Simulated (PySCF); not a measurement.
# cyclohexylamine (C6H13N): NMR shifts and electronic excitations in gas and solvents, part 2 of 2

PySCF 2.14.0. Atoms count from 0. The steps go on from the part before.

### Step 7. TDDFT and polarisability: wB97X-D/def2-SVPD

The job: settings as JSON, then the geometry in Å.

```
{"job": {"kind": "uv", "xc": "wB97X-D", "basis": "def2-SVPD", "dynamic": true, "nstates": 6, "ntriplets": 0}, "charge": 0, "multiplicity": 1}
N      2.253631    -0.427662     0.134105
C      0.838946    -0.155091     0.309128
C      0.016145    -1.267332    -0.334421
C     -1.482915    -1.055280    -0.155883
C     -1.923392     0.309533    -0.674998
C     -1.118120     1.431374    -0.027978
C      0.380026     1.211809    -0.210760
H      2.484247    -0.403238    -0.859359
H      2.809361     0.308112     0.567082
H      0.635339    -0.183414     1.397264
H      0.255249    -1.295723    -1.415065
H      0.338014    -2.235112     0.080245
H     -2.043606    -1.859089    -0.659627
H     -1.733193    -1.131709     0.917816
H     -1.777928     0.344976    -1.770138
H     -3.001312     0.458800    -0.500801
H     -1.416878     2.409812    -0.437756
H     -1.349380     1.466375     1.052259
H      0.635103     1.273523    -1.286014
H      0.954235     2.009553     0.291415
```

Level: TDDFT wB97X-D/def2-SVPD, vertical, gas phase, core orbitals frozen in the response.

Log:

```text
coarse grid: 15640 points
cycle   1  E = -290.8664932226  dE =  9.386e-01  |g| = 3.552e-01  |ddm| = 6.468e+00
cycle   2  E = -290.8847770148  dE = -1.828e-02  |g| = 2.809e-01  |ddm| = 2.319e+00
cycle   3  E = -290.9017084183  dE = -1.693e-02  |g| = 3.647e-02  |ddm| = 1.036e+00
cycle   4  E = -290.9020403331  dE = -3.319e-04  |g| = 1.371e-02  |ddm| = 2.547e-01
cycle   5  E = -290.9020835136  dE = -4.318e-05  |g| = 4.361e-03  |ddm| = 6.197e-02
cycle   6  E = -290.9020888109  dE = -5.297e-06  |g| = 8.565e-04  |ddm| = 4.716e-02
final grid: 148080 points
cycle   7  E = -290.9464671229  dE = -1.302e-04  |g| = 4.521e-03  |ddm| = 1.983e-01
cycle   8  E = -290.9464698969  dE = -2.774e-06  |g| = 3.741e-03  |ddm| = 2.559e-02
cycle   9  E = -290.9464727818  dE = -2.885e-06  |g| = 5.413e-04  |ddm| = 1.857e-02
cycle  10  E = -290.9464728698  dE = -8.801e-08  |g| = 1.896e-04  |ddm| = 4.240e-03
cycle  11  E = -290.9464728797  dE = -9.812e-09  |g| = 4.747e-05  |ddm| = 1.263e-03
cycle  12  E = -290.9464728808  dE = -1.108e-09  |g| = 1.168e-05  |ddm| = 7.890e-04
cycle  13  E = -290.9464728809  dE = -9.925e-11  |g| = 3.730e-06  |ddm| = 2.673e-04
converged SCF energy = -290.9464728809

Static polarisability (au): isotropic 78.678, principal 70.420 79.549 86.066

Singlet excitations
state   eV       nm        f      main configurations
  1   6.6736    185.8   0.03225   H->L 0.40, H->L+1 0.36, H->L+2 0.11
  2   7.4431    166.6   0.00849   H->L+2 0.56, H->L+1 0.25, H->L+6 0.11
  3   7.8781    157.4   0.00249   H->L 0.46, H->L+4 0.16, H->L+1 0.13
  4   8.1079    152.9   0.01499   H->L+3 0.66, H->L+5 0.20
  5   8.7617    141.5   0.00348   H->L+7 0.23, H->L+9 0.13, H-1->L 0.13
  6   8.8394    140.3   0.00601   H-1->L 0.67
```

It took 85 s on 1 thread, shared host.

The orbitals next to the gap, with their largest atomic shares:

```csv
orbital,eV,atoms
HOMO−3,-10.88,"C4 17 %, C3 14 %, C2 13 %"
HOMO−2,-10.73,"C3 14 %, C4 14 %, C2 14 %"
HOMO−1,-10.40,"C2 12 %, C4 12 %, C1 12 %"
HOMO,-8.72,"N0 57 %, C1 11 %, C6 9 %"
LUMO,2.44,"C6 11 %, C5 9 %, C4 8 %"
LUMO+1,2.76,"H7 12 %, H13 9 %, H18 9 %"
LUMO+2,2.84,"H9 13 %, H14 11 %, H10 8 %"
```

With each of the 6 states as a Gaussian band of 0.4 eV half-width at 1/e, the curve within the window shown has maxima at 186 nm (ε 1,300), 154 nm (ε 720) L/(mol cm). Beyond the last state computed it falls off for lack of states. The curve at chosen wavelengths:

nm, ε (L/mol/cm) and a bar:
```
      136        197 #
      139        351 #####
      141        408 #######
      144        425 #######
      147        475 ########
      150        609 ############
      152        692 ##############
      155        718 ###############
      158        635 #############
      160        566 ###########
      163        492 #########
      166        453 ########
      169        435 #######
      171        445 ########
      174        535 ##########
      177        734 ###############
      180       1000 ######################
      182       1163 ##########################
      185       1305 ##############################
      188       1274 #############################
      190       1165 ##########################
      193        917 ####################
      196        643 #############
      199        406 #######
      201        283 ###
      204        153
```

Ground-state properties from the same run:

```csv
property,computed,measured
dipole moment (D),1.35,1.31
polarisability (Å³),11.66,–
HOMO–LUMO gap (eV),11.16,–
−ε(HOMO) (eV),8.72,–
C6 with itself (au),2798,–
```

Measured: unstated (gas or solution; conformer average); Muller, Mokrushina, Arlt, J. Chem. Eng. Data 57 (2012) 1231, supporting information.

### Step 8. Ultraviolet spectrum: wB97X-D/def2-SVPD in chloroform

The job, as its differences from that of step 7:

```diff
@@ -1,2 +1,2 @@
-{"job": {"kind": "uv", "xc": "wB97X-D", "basis": "def2-SVPD", "dynamic": true, "nstates": 6, "ntriplets": 0}, "charge": 0, "multiplicity": 1}
+{"job": {"kind": "uv", "xc": "wB97X-D", "basis": "def2-SVPD", "solvent": "chloroform", "nstates": 6, "ntriplets": 0}, "charge": 0, "multiplicity": 1}
 N      2.253631    -0.427662     0.134105
```

Level: TDDFT wB97X-D/def2-SVPD, vertical, IEF-PCM chloroform (non-equilibrium linear response), core orbitals frozen in the response.

Log:

```text
coarse grid: 15640 points
cycle   1  E = -290.8730505605  dE =  9.325e-01  |g| = 3.437e-01  |ddm| = 6.479e+00
cycle   2  E = -290.8914428032  dE = -1.839e-02  |g| = 2.643e-01  |ddm| = 2.450e+00
cycle   3  E = -290.9063260715  dE = -1.488e-02  |g| = 3.585e-02  |ddm| = 9.529e-01
cycle   4  E = -290.9066774675  dE = -3.514e-04  |g| = 1.329e-02  |ddm| = 3.735e-01
cycle   5  E = -290.9067215081  dE = -4.404e-05  |g| = 4.481e-03  |ddm| = 1.100e-01
cycle   6  E = -290.9067284032  dE = -6.895e-06  |g| = 1.010e-03  |ddm| = 8.678e-02
final grid: 148080 points
cycle   7  E = -290.9510829171  dE = -1.307e-04  |g| = 4.578e-03  |ddm| = 1.990e-01
cycle   8  E = -290.9510858916  dE = -2.975e-06  |g| = 3.743e-03  |ddm| = 2.687e-02
cycle   9  E = -290.9510887905  dE = -2.899e-06  |g| = 5.594e-04  |ddm| = 2.145e-02
cycle  10  E = -290.9510888940  dE = -1.035e-07  |g| = 1.897e-04  |ddm| = 6.017e-03
cycle  11  E = -290.9510889048  dE = -1.087e-08  |g| = 5.281e-05  |ddm| = 1.853e-03
cycle  12  E = -290.9510889066  dE = -1.740e-09  |g| = 1.187e-05  |ddm| = 1.501e-03
cycle  13  E = -290.9510889067  dE = -1.226e-10  |g| = 3.987e-06  |ddm| = 4.486e-04
converged SCF energy = -290.9510889067

Static polarisability (au): isotropic 98.570, principal 91.477 99.402 104.832

Singlet excitations
state   eV       nm        f      main configurations
  1   6.8700    180.5   0.04957   H->L+1 0.43, H->L 0.35, H->L+2 0.09
  2   7.6567    161.9   0.01137   H->L+2 0.61, H->L+1 0.20, H->L+6 0.10
  3   8.0310    154.4   0.00365   H->L 0.49, H->L+4 0.15, H->L+1 0.11
  4   8.2222    150.8   0.02331   H->L+3 0.70, H->L+5 0.17
  5   8.8253    140.5   0.00477   H-1->L 0.78
  6   8.9730    138.2   0.01449   H->L+7 0.24, H->L+9 0.14
```

Wall time 72 s (1 thread, shared host).

In short: HOMO -8.77 eV, LUMO 2.59 eV; lowest singlet 6.87 eV.

### Step 9. Excited states and response: wB97X-D/def2-SVPD in methanol

The job, as its differences from that of step 8:

```diff
@@ -1,2 +1,2 @@
-{"job": {"kind": "uv", "xc": "wB97X-D", "basis": "def2-SVPD", "solvent": "chloroform", "nstates": 6, "ntriplets": 0}, "charge": 0, "multiplicity": 1}
+{"job": {"kind": "uv", "xc": "wB97X-D", "basis": "def2-SVPD", "solvent": "methanol", "nstates": 6, "ntriplets": 0}, "charge": 0, "multiplicity": 1}
 N      2.253631    -0.427662     0.134105
```

Level: TDDFT wB97X-D/def2-SVPD, vertical, IEF-PCM methanol (non-equilibrium linear response), core orbitals frozen in the response.

Log:

```text
coarse grid: 15640 points
cycle   1  E = -290.8754824837  dE =  9.302e-01  |g| = 3.402e-01  |ddm| = 6.482e+00
cycle   2  E = -290.8939524014  dE = -1.847e-02  |g| = 2.596e-01  |ddm| = 2.512e+00
cycle   3  E = -290.9082980808  dE = -1.435e-02  |g| = 3.588e-02  |ddm| = 9.166e-01
cycle   4  E = -290.9086707487  dE = -3.727e-04  |g| = 1.354e-02  |ddm| = 4.452e-01
cycle   5  E = -290.9087197835  dE = -4.903e-05  |g| = 4.618e-03  |ddm| = 1.412e-01
cycle   6  E = -290.9087283899  dE = -8.606e-06  |g| = 1.177e-03  |ddm| = 1.159e-01
final grid: 148080 points
cycle   7  E = -290.9530730686  dE = -1.310e-04  |g| = 4.595e-03  |ddm| = 1.998e-01
cycle   8  E = -290.9530761855  dE = -3.117e-06  |g| = 3.732e-03  |ddm| = 2.739e-02
cycle   9  E = -290.9530790801  dE = -2.895e-06  |g| = 5.771e-04  |ddm| = 2.315e-02
cycle  10  E = -290.9530791984  dE = -1.183e-07  |g| = 1.948e-04  |ddm| = 7.319e-03
cycle  11  E = -290.9530792108  dE = -1.242e-08  |g| = 5.959e-05  |ddm| = 2.362e-03
cycle  12  E = -290.9530792133  dE = -2.485e-09  |g| = 1.314e-05  |ddm| = 2.081e-03
cycle  13  E = -290.9530792135  dE = -1.587e-10  |g| = 4.301e-06  |ddm| = 5.910e-04
converged SCF energy = -290.9530792135

Static polarisability (au): isotropic 108.352, principal 103.914 108.539 112.603

Singlet excitations
state   eV       nm        f      main configurations
  1   6.9699    177.9   0.05184   H->L+1 0.51, H->L 0.34
  2   7.7530    159.9   0.00987   H->L+2 0.72, H->L+6 0.10, H->L+1 0.09
  3   8.0992    153.1   0.00307   H->L 0.49, H->L+4 0.14, H->L+1 0.13
  4   8.2745    149.8   0.02469   H->L+3 0.72, H->L+5 0.15
  5   8.8485    140.1   0.00385   H-1->L 0.81
  6   9.0474    137.0   0.02039   H-2->L 0.20, H->L+6 0.12, H-1->L+1 0.11
```

Run time: 70 s. Hardware: 1 thread, shared host.

Key values: HOMO -8.81 eV, LUMO 2.62 eV; lowest singlet 6.97 eV.

### Step 10. Side by side: NMR shifts

Shifts (ppm) of some atoms, chosen among heavy atoms and hydrogens apart, means over like atoms, with basis size and wall time:

```csv
run,C1,C2,C3,C4,H11,H12,N0,functions,time
PBE0/pcSseg-1 in chloroform,52.9,40.9,28.6,28.4,1.69,1.60,56.7,184,43 s
PBE0/pcSseg-1 in methanol,53.1,40.9,28.7,28.5,1.66,1.60,55.8,184,39 s
WP04/pcSseg-1 in chloroform,55.3,40.7,30.0,29.7,1.56,1.47,51.7,184,52 s
wB97X-D/pcSseg-1 in chloroform,52.3,40.2,27.9,27.8,1.66,1.54,53.4,184,52 s
```

### Step 11. Run by run: electronic excitations

Excitations and ground-state properties, with basis size and wall time:

```csv
run,lowest singlet (eV),brightest (eV),f,gap (eV),α (Å³),μ (D),functions,time
wB97X-D/def2-SVPD,6.67,6.67,0.032,11.16,11.66,1.35,244,85 s
wB97X-D/def2-SVPD in chloroform,6.87,6.87,0.050,11.36,14.61,1.73,244,72 s
wB97X-D/def2-SVPD in methanol,6.97,6.97,0.052,11.44,16.06,1.93,244,70 s
```

The continuum's effect on the ground state:

```csv
solvent,ε,polarisation energy (Eh),μ (D)
chloroform,4.71,-0.0052,1.73
methanol,32.61,-0.0078,1.93
```

### Step 12. Summary of results

The summary covers parts 1 to 2.

| quantity | value |
| --- | --- |
| point group | C1 |
| rotational constants (main isotopes) | 4.28, 2.22, 1.61 GHz |
| ¹³C shifts against TMS (PBE0/pcSseg-1, chloroform, means over atoms taken as alike) | 52.9, 40.9, 28.6, 28.4 ppm |
| ¹H shifts against TMS (PBE0/pcSseg-1, chloroform, means over atoms taken as alike) | 2.08, 1.69, 1.60, 1.46, 1.20, 0.96, 0.70, 0.43 ppm |
| ¹⁵N shifts against NH3 (PBE0/pcSseg-1, chloroform) | 56.7 ppm |
| lowest singlet (wB97X-D/def2-SVPD) | 6.67 eV (186 nm), f = 0.032 |
| range of the shift of N0 (PBE0/pcSseg-1 runs) | 55.8 to 56.7 ppm |
| range of the lowest singlet | 6.67 to 6.97 eV |

Over 3 steps the energy fell by 0.050 eV; of the close pairs, C2–H10 changed most, 1.093 to 1.107 Å. No frequency check was run at this level, so the end point may be a saddle. At PBE0/pcSseg-1: The largest span, 72 ppm, is at N0, where the paramagnetic term is -105 ppm. The lowest singlet, at 6.67 eV, is HOMO→LUMO 0.40, HOMO→LUMO+1 0.36 and is weak. The dipole moment, 1.35 D, compares with 1.31 D measured (one conformer here). At one level, PBE0/pcSseg-1: In ppm, N0 moves most: its shift spreads over 0.8 ppm, from 55.8 (PBE0/pcSseg-1 in methanol) to 56.7 (PBE0/pcSseg-1 in chloroform). The lowest singlet runs from 6.67 eV (wB97X-D/def2-SVPD) to 6.97 eV (wB97X-D/def2-SVPD in methanol), while the orbital gap spans 11.16 to 11.44 eV. The lowest state need not be the same one in every run. The continuum holds electrostatics alone: no hydrogen bonds to the solvent, and the gas-phase geometry is kept.
